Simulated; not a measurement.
# GeF+ (singlet): one geometry, many settings at distance Ge1–F2 = 1.334 Å

Aim: run GeF+ (singlet) at one geometry under a spread of methods and options, and see what each costs and gives.

The runs use an electronic-structure code, Gaussian basis; the settings change from run to run.

41 further runs of the same task are left out: 18 for a known fault of the program, 20 that didn't finish, 3 set aside as unsound or not needed.

## (1) The geometry

The geometry derives from a PBE0/def2-TZVP stationary point (not a proven minimum). One bond is set to the value named and the two fragments are kept rigid. No spin-orbit coupling is included. The filled d shell of Ge may be among the frozen orbitals whatever the setting's name suggests; the logs give the count.

2 atoms, charge 1, spin multiplicity 1.

Atoms are counted from 1 here; the program's logs count them from 0.

Bond lengths: Ge1–F2 1.334 Å.

## (2) CASSCF(10,6)/cc-pVDZ

Input file in.yaml:

```yaml
crystal:
  periodic: [false, false, false]
  atoms:
    - {symbol: Ge, position_ang: [0.000000, 0.000000, 0.000000]}
    - {symbol: F, position_ang: [0.000000, 0.000000, 1.334000]}
basis:
  gaussian: {orbitals: cc-pVDZ}
total_charge: 1
correlation: {active_space: {window: {electrons: 10, orbitals: 6}, states: [{multiplicity: 1, weights: [0.5, 1, 1]}, {multiplicity: 3, weights: [1]}]}}
scf: {lower_state_search: off}
output: {forces: true}
```

Launch:

```sh
> dft run in.yaml --threads 1 --pin off --events-out ev --progress --plain --max-ram 2393MiB
```

Output:

```text
Functional definition: HF
  name "HF"
  cite "Fock, Z. Phys. 61, 126 (1930) doi:10.1007/BF01340294"
  parent pbe
  exchange = exact_x
  correlation = 0
these checks for a lower state are left out or cut short: stability, starts, cluster_reference, orbital_swaps, neighbouring_geometries, increment
762 factors; integrals over basis functions are off by at most 7.8e-8 eV
mean field evaluation 1: about -59159.8693 eV, gradient 6.6e1 eV
mean field evaluation 2: about -59160.0833 eV, gradient 6.5e1 eV
mean field evaluation 4: about -59166.7238 eV, gradient 1.6e0 eV
mean field evaluation 8: about -59166.7944 eV, gradient 7.5e-2 eV
mean field -59166.79445038 eV, -2174.3395913576 hartree, gradient 2.7e-6 eV, S^2 0.000000; 0 other end points of the search recorded, 0 dependent functions left out
reference -59166.79445038 eV, -2174.3395913576 hartree; 20, 20 occupied and 21, 21 virtual orbitals, 762 factors
state -59166.80713057 eV, -2174.3400573460 hartree
state -59158.71027359 eV, -2174.0425033403 hartree
state -59154.36483640 eV, -2173.8828114689 hartree
state -59161.95833744 eV, -2174.1618674853 hartree
the calculation of the forces begins
Total energy: -59159.55343220 eV, -2174.0734888479 hartree
Atom 0 at     0.000000     0.000000     0.000000 Å, force     0.000000     0.000000   -42.098741 eV/Å
Atom 1 at     0.000000     0.000000     1.334000 Å, force    -0.000000     0.000000    42.098741 eV/Å
Dipole moment:    -0.000000     0.000000    -0.128539 e Å
Checks for a lower state left out: stability, starts, cluster_reference, orbital_swaps, neighbouring_geometries, increment
```

Wall time 2.4 s (1 thread of Intel Xeon Platinum 8259CL at 2.50GHz, shared host).

From the report: 36 determinants; active occupations (of the averaged states) 2.00, 1.99, 1.99, 1.71, 1.43, 0.87.

## (3) CCSDT on UHF/cc-pVDZ

Input file in.yaml:

```yaml
crystal:
  periodic: [false, false, false]
  atoms:
    - {symbol: Ge, position_ang: [0.000000, 0.000000, 0.000000]}
    - {symbol: F, position_ang: [0.000000, 0.000000, 1.334000]}
basis:
  gaussian: {orbitals: cc-pVDZ, point_charges: [{charge: -0.50, position_ang: [4.082, 0.302, 0.150]}]}
total_charge: 1
magnetization: {spin_polarized: true, initial_magnetization: 0}
correlation: {method: ccsdt, electrons: outside_noble_gas}
```

Same command.

Output (excerpt; [...] marks lines left out):

```text
Functional definition: HF
  name "HF"
  cite "Fock, Z. Phys. 61, 126 (1930) doi:10.1007/BF01340294"
  parent pbe
[...]
762 factors; integrals over basis functions are off by at most 7.8e-8 eV
[...]
mean field -59168.61263280 eV, -2174.4064083294 hartree, gradient 1.6e-6 eV, S^2 0.000000; 0 other end points of the search recorded, 0 dependent functions left out
15 core orbitals not correlated: weight in the atoms' cores, before any rotation towards them, 0.551 or more for the frozen orbitals, at most 0.439 for the correlated occupied ones
reference -59168.61263280 eV, -2174.4064083294 hartree; 5, 5 occupied and 21, 21 virtual orbitals, 762 factors
second order -6.36811795 eV of doubles, -0.00000000 eV of singles
cycle   1  -6.44078899 eV  change   -7.3e-2 eV  update   7.9e-2
[...]
cycle  12  -6.80680267 eV  change   -7.4e-7 eV  update   7.7e-7
Total energy: -59175.41943547 eV, -2174.6565537137 hartree
```

Run time: 3.8 s. Hardware: 1 thread of Intel Xeon Platinum 8259CL at 2.50GHz, shared host.

From the report: ⟨S²⟩ of the determinant 0.000 (pure singlet: 0.00); correlation -6.8068 eV; T1 0.013; largest double amplitude 0.10.

## (4) HF/cc-pVDZ

Input file in.yaml:

```yaml
crystal:
  periodic: [false, false, false]
  atoms:
    - {symbol: Ge, position_ang: [0.000000, 0.000000, 0.000000]}
    - {symbol: F, position_ang: [0.000000, 0.000000, 1.334000]}
basis:
  gaussian: {orbitals: cc-pVDZ}
total_charge: 1
magnetization: {spin_polarized: false}
hamiltonian: {xc: hf}
scf: {lower_state_search: off}
output: {forces: true, orbitals: {seedname: orbitals}}
```

Same command.

Output (excerpt; [...] marks lines left out):

```text
Functional definition: HF
  name "HF"
  cite "Fock, Z. Phys. 61, 126 (1930) doi:10.1007/BF01340294"
  parent pbe
[...]
463 factors; integrals over basis functions are off by at most 5.3e-4 eV
[...]
mean field -59166.79431054 eV, -2174.3395862187 hartree, gradient 1.7e-6 eV, S^2 0.000000; 0 other end points of the search recorded, 0 dependent functions left out
[...]
reference -59166.79431054 eV, -2174.3395862187 hartree; 20, 20 occupied and 21, 21 virtual orbitals, 463 factors
Total energy: -59166.79431054 eV, -2174.3395862187 hartree
Atom 0 at     0.000000     0.000000     0.000000 Å, force    -0.000000    -0.000000   -37.681570 eV/Å
Atom 1 at     0.000000     0.000000     1.334000 Å, force     0.000000     0.000000    37.681570 eV/Å
Dipole moment:    -0.000000     0.000000    -0.277010 e Å
Checks for a lower state left out: stability, starts, cluster_reference, orbital_swaps, neighbouring_geometries, increment
```

Run time: 0.75 s. Hardware: 1 thread of Intel Xeon Platinum 8259CL at 2.50GHz, shared host.

## (5) CASSCF(10,6)/cc-pVDZ

in.yaml: that of step 4 with these lines changed.

```diff
@@ -8,5 +8,3 @@
 total_charge: 1
-magnetization: {spin_polarized: false}
-hamiltonian: {xc: hf}
+correlation: {active_space: {window: {electrons: 10, orbitals: 6}}}
 scf: {lower_state_search: off}
-output: {forces: true, orbitals: {seedname: orbitals}}
```

Same command.

Output:

```text
Functional definition: HF
  name "HF"
  cite "Fock, Z. Phys. 61, 126 (1930) doi:10.1007/BF01340294"
  parent pbe
  exchange = exact_x
  correlation = 0
these checks for a lower state are left out or cut short: stability, starts, cluster_reference, orbital_swaps, neighbouring_geometries, increment
463 factors; integrals over basis functions are off by at most 5.3e-4 eV
mean field evaluation 1: about -59159.8962 eV, gradient 6.6e1 eV
mean field evaluation 2: about -59160.0662 eV, gradient 6.5e1 eV
mean field evaluation 4: about -59166.7491 eV, gradient 1.6e0 eV
mean field evaluation 8: about -59166.7938 eV, gradient 2.9e-1 eV
mean field -59166.79431054 eV, -2174.3395862187 hartree, gradient 1.7e-6 eV, S^2 0.000000; 0 other end points of the search recorded, 0 dependent functions left out
reference -59166.79431054 eV, -2174.3395862187 hartree; 20, 20 occupied and 21, 21 virtual orbitals, 463 factors
state -59167.23328638 eV, -2174.3557182833 hartree
Total energy: -59167.23328638 eV, -2174.3557182833 hartree
Checks for a lower state left out: stability, starts, cluster_reference, orbital_swaps, neighbouring_geometries, increment
```

Run time: 1.4 s. Hardware: 1 thread of Intel Xeon Platinum 8259CL at 2.50GHz, shared host.

From the report: 36 determinants; active occupations 2.00, 2.00, 2.00, 2.00, 1.95, 0.05.

## (6) MP2 on UHF/def2-SVPD

Input file in.yaml:

```yaml
crystal:
  periodic: [false, false, false]
  atoms:
    - {symbol: Ge, position_ang: [0.000000, 0.000000, 0.000000]}
    - {symbol: F, position_ang: [0.000000, 0.000000, 1.334000]}
basis:
  gaussian: {orbitals: def2-SVPD}
total_charge: 1
magnetization: {spin_polarized: true, initial_magnetization: 0}
correlation: {method: mp2, electrons: valence}
scf: {lower_state_search: off}
output: {forces: true}
```

Same command.

Output (excerpt; [...] marks lines left out):

```text
Functional definition: HF
  name "HF"
  cite "Fock, Z. Phys. 61, 126 (1930) doi:10.1007/BF01340294"
  parent pbe
[...]
588 factors; integrals over basis functions are off by at most 1.1e-3 eV
[...]
mean field -59158.75751763 eV, -2174.0442395267 hartree, gradient 2.2e-6 eV, S^2 0.000000; 0 other end points of the search recorded, 0 dependent functions left out
10 core orbitals not correlated: weight in the atoms' cores, before any rotation towards them, 1.000 or more for the frozen orbitals, at most 0.000 for the correlated occupied ones
reference -59158.75751763 eV, -2174.0442395267 hartree; 10, 10 occupied and 41, 41 virtual orbitals, 588 factors
second order -10.13352141 eV of doubles, -0.00000000 eV of singles
[...]
Total energy: -59168.89103904 eV, -2174.4166395699 hartree
Atom 0 at     0.000000     0.000000     0.000000 Å, force    -0.000000    -0.000000   -37.603889 eV/Å
Atom 1 at     0.000000     0.000000     1.334000 Å, force     0.000000     0.000000    37.603889 eV/Å
Dipole moment:    -0.000000    -0.000000    -0.194416 e Å
Checks for a lower state left out: starts, cluster_reference, orbital_swaps, neighbouring_geometries, increment
```

It took 1.8 s on 1 thread of Intel Xeon Platinum 8259CL at 2.50GHz, shared host.

From the report: ⟨S²⟩ of the determinant 0.000 (pure singlet: 0.00).

## (7) NEVPT4(SD)(2,2)/STO-3G

Input file in.yaml:

```yaml
crystal:
  periodic: [false, false, false]
  atoms:
    - {symbol: Ge, position_ang: [0.000000, 0.000000, 0.000000]}
    - {symbol: F, position_ang: [0.000000, 0.000000, 1.334000]}
basis:
  gaussian: {orbitals: STO-3G}
total_charge: 1
correlation: {method: fic_nevpt4_sd, electrons: outside_noble_gas, active_space: {window: {electrons: 2, orbitals: 2}}}
accuracy: high
```

The command is unchanged.

Output:

```text
Functional definition: HF
  name "HF"
  cite "Fock, Z. Phys. 61, 126 (1930) doi:10.1007/BF01340294"
  parent pbe
  exchange = exact_x
  correlation = 0
311 factors; integrals over basis functions are off by at most 5.1e-9 eV
mean field evaluation 1: about -58488.3034 eV, gradient 2.4e1 eV
mean field evaluation 2: about -58488.3639 eV, gradient 2.4e1 eV
mean field evaluation 4: about -58491.6030 eV, gradient 1.3e0 eV
mean field evaluation 8: about -58491.6116 eV, gradient 1.5e-4 eV
mean field -58491.61159095 eV, -2149.5270789290 hartree, gradient 2.2e-8 eV, S^2 0.000000; 0 other end points of the search recorded, 0 dependent functions left out
reference -58491.61159095 eV, -2149.5270789290 hartree; 20, 20 occupied and 3, 3 virtual orbitals, 311 factors
state -58491.87800597 eV, -2149.5368695004 hartree
state -58491.87800597 eV, -2149.5368695004 hartree; corrected -58493.26012943 eV, -2149.5876616008 hartree
Total energy: -58493.26012943 eV, -2149.5876616008 hartree
```

Wall time 0.78 s (1 thread of Intel Xeon Platinum 8259CL at 2.50GHz, shared host).

From the report: 2 determinants; active occupations 1.97, 0.03.

## (8) CCSD(T) on RHF/cc-pVDZ

Input file in.yaml:

```yaml
crystal:
  periodic: [false, false, false]
  atoms:
    - {symbol: Ge, position_ang: [0.000000, 0.000000, 0.000000]}
    - {symbol: F, position_ang: [0.000000, 0.000000, 1.334000]}
basis:
  gaussian: {orbitals: cc-pVDZ}
total_charge: 1
magnetization: {spin_polarized: false}
hamiltonian: {pseudopotentials: {relativity: none}}
correlation: {method: ccsd_t, electrons: all}
scf: {lower_state_search: light}
```

Same command.

Output (excerpt; [...] marks lines left out):

```text
Functional definition: HF
  name "HF"
  cite "Fock, Z. Phys. 61, 126 (1930) doi:10.1007/BF01340294"
  parent pbe
[...]
463 factors; integrals over basis functions are off by at most 5.3e-4 eV
[...]
mean field -59166.79431054 eV, -2174.3395862187 hartree, gradient 1.7e-6 eV, S^2 0.000000; 0 other end points of the search recorded, 0 dependent functions left out
reference -59166.79431054 eV, -2174.3395862187 hartree; 20, 20 occupied and 21, 21 virtual orbitals, 463 factors
second order -7.10288639 eV of doubles, -0.00000000 eV of singles
cycle   1  -7.12997682 eV  change   -2.7e-2 eV  update   7.6e-2
[...]
cycle   8  -7.39457666 eV  change    5.2e-6 eV  update   1.4e-5
perturbative correction -0.15680963 eV, -0.0057626475 hartree
Total energy: -59174.34569683 eV, -2174.6170945463 hartree
```

It took 1.3 s on 1 thread of Intel Xeon Platinum 8259CL at 2.50GHz, shared host.

From the report: correlation -7.5514 eV; T1 0.007; largest double amplitude 0.09.

## (9) MP2 on RHF/cc-pVDZ

in.yaml: that of step 8 with these lines changed.

```diff
@@ -9,4 +9,3 @@
 magnetization: {spin_polarized: false}
-hamiltonian: {pseudopotentials: {relativity: none}}
-correlation: {method: ccsd_t, electrons: all}
-scf: {lower_state_search: light}
+correlation: {method: mp2, electrons: outside_noble_gas}
+output: {forces: true}
```

Same command.

Output (excerpt; [...] marks lines left out):

```text
Functional definition: HF
  name "HF"
  cite "Fock, Z. Phys. 61, 126 (1930) doi:10.1007/BF01340294"
  parent pbe
[...]
463 factors; integrals over basis functions are off by at most 5.3e-4 eV
[...]
mean field -59166.79431054 eV, -2174.3395862187 hartree, gradient 1.7e-6 eV, S^2 0.000000; 0 other end points of the search recorded, 0 dependent functions left out
15 core orbitals not correlated: weight in the atoms' cores, before any rotation towards them, 0.552 or more for the frozen orbitals, at most 0.438 for the correlated occupied ones
reference -59166.79431054 eV, -2174.3395862187 hartree; 5, 5 occupied and 21, 21 virtual orbitals, 463 factors
second order -6.37686094 eV of doubles, -0.00000000 eV of singles
[...]
Total energy: -59173.17117148 eV, -2174.5739315359 hartree
Atom 0 at     0.000000     0.000000     0.000000 Å, force    -0.000000    -0.000000   -39.082851 eV/Å
Atom 1 at     0.000000     0.000000     1.334000 Å, force     0.000000     0.000000    39.082851 eV/Å
Dipole moment:    -0.000000     0.000000    -0.234320 e Å
```

Wall time 0.96 s (1 thread of Intel Xeon Platinum 8259CL at 2.50GHz, shared host).

## (10) BCCD/def2-SVP

Input file in.yaml:

```yaml
crystal:
  periodic: [false, false, false]
  atoms:
    - {symbol: Ge, position_ang: [0.000000, 0.000000, 0.000000]}
    - {symbol: F, position_ang: [0.000000, 0.000000, 1.334000]}
basis:
  gaussian: {orbitals: def2-SVP}
total_charge: 1
magnetization: {spin_polarized: false}
hamiltonian: {xc: {name: r2SCAN}}
correlation: {method: bccd, electrons: valence}
accuracy: high
```

Same command.

Output (excerpt; [...] marks lines left out):

```text
Functional definition: r2SCAN
  name "r2SCAN"
  cite "Furness, Kaplan, Ning, Perdew & Sun, J. Phys. Chem. Lett. 11, 8208 (2020) doi:10.1021/acs.jpclett.0c02405"
  cite "Furness, Kaplan, Ning, Perdew & Sun, J. Phys. Chem. Lett. 11, 9248 (2020) doi:10.1021/acs.jpclett.0c03077"
  parent r2scan
[...]
781 factors; integrals over basis functions are off by at most 4.4e-9 eV
[...]
mean field -59211.76740909 eV, -2175.9923171066 hartree, gradient 2.4e-9 eV, S^2 0.000000; 0 other end points of the search recorded, 0 dependent functions left out
10 core orbitals not correlated: weight in the atoms' cores, before any rotation towards them, 1.000 or more for the frozen orbitals, at most 0.000 for the correlated occupied ones
reference -59158.00746412 eV, -2174.0166755688 hartree; 10, 10 occupied and 26, 26 virtual orbitals, 781 factors
second order -10.42056945 eV of doubles, -0.41821507 eV of singles
cycle   1  -9.98049735 eV  change    8.4e-1 eV  update   9.8e-2
[...]
cycle  18  -10.40952956 eV  change    1.2e-9 eV  update  5.9e-10
Total energy: -59168.41699369 eV, -2174.3992187245 hartree
```

It took 4.6 s on 1 thread of Intel Xeon Platinum 8259CL at 2.50GHz, shared host.

From the report: correlation -10.4095 eV; largest double amplitude 0.10.

## (11) All runs side by side

Where basis and cores are those of an earlier RCCSDTQ/cc-pVDZ run (-59173.6222 eV), and the state is the same kind, the miss against it is given.

| level | correlated | functions | energy (eV) | from RCCSDTQ (meV) | time |
| --- | --- | --- | --- | --- | --- |
| CASSCF(10,6)/cc-pVDZ (mean of several states) |  | 41 | -59159.5534 |  | 2.4 s |
| CCSDT on UHF/cc-pVDZ (beside a point charge) | outside noble gas | 41 | -59175.4194 |  | 3.8 s |
| HF/cc-pVDZ |  | 41 | -59166.7943 | 6827.9 | 0.75 s |
| CASSCF(10,6)/cc-pVDZ |  | 41 | -59167.2333 | 6388.9 | 1.4 s |
| MP2 on UHF/def2-SVPD | valence | 61 | -59168.8910 |  | 1.8 s |
| NEVPT4(SD)(2,2)/STO-3G | outside noble gas | 23 | -58493.2601 |  | 0.78 s |
| CCSD(T) on RHF/cc-pVDZ | all | 41 | -59174.3457 |  | 1.3 s |
| MP2 on RHF/cc-pVDZ | outside noble gas | 41 | -59173.1712 | 451.1 | 0.96 s |
| BCCD/def2-SVP (on r2SCAN orbitals) | valence | 46 | -59168.4170 |  | 4.6 s |

## (12) Summary of results

```
quantity                                      value
    runs                                          9
quickest                         HF/cc-pVDZ, 0.75 s
 slowest  BCCD/def2-SVP (on r2SCAN orbitals), 4.6 s
```

What this shows: Total energies in different bases, with other cores or another treatment of relativity can't be set against each other. BCCD/def2-SVP (on r2SCAN orbitals) took 6 times as long as HF/cc-pVDZ; the jobs differ in more than the method. Hartree-Fock, CASSCF and CASCI lack dynamic correlation by design.
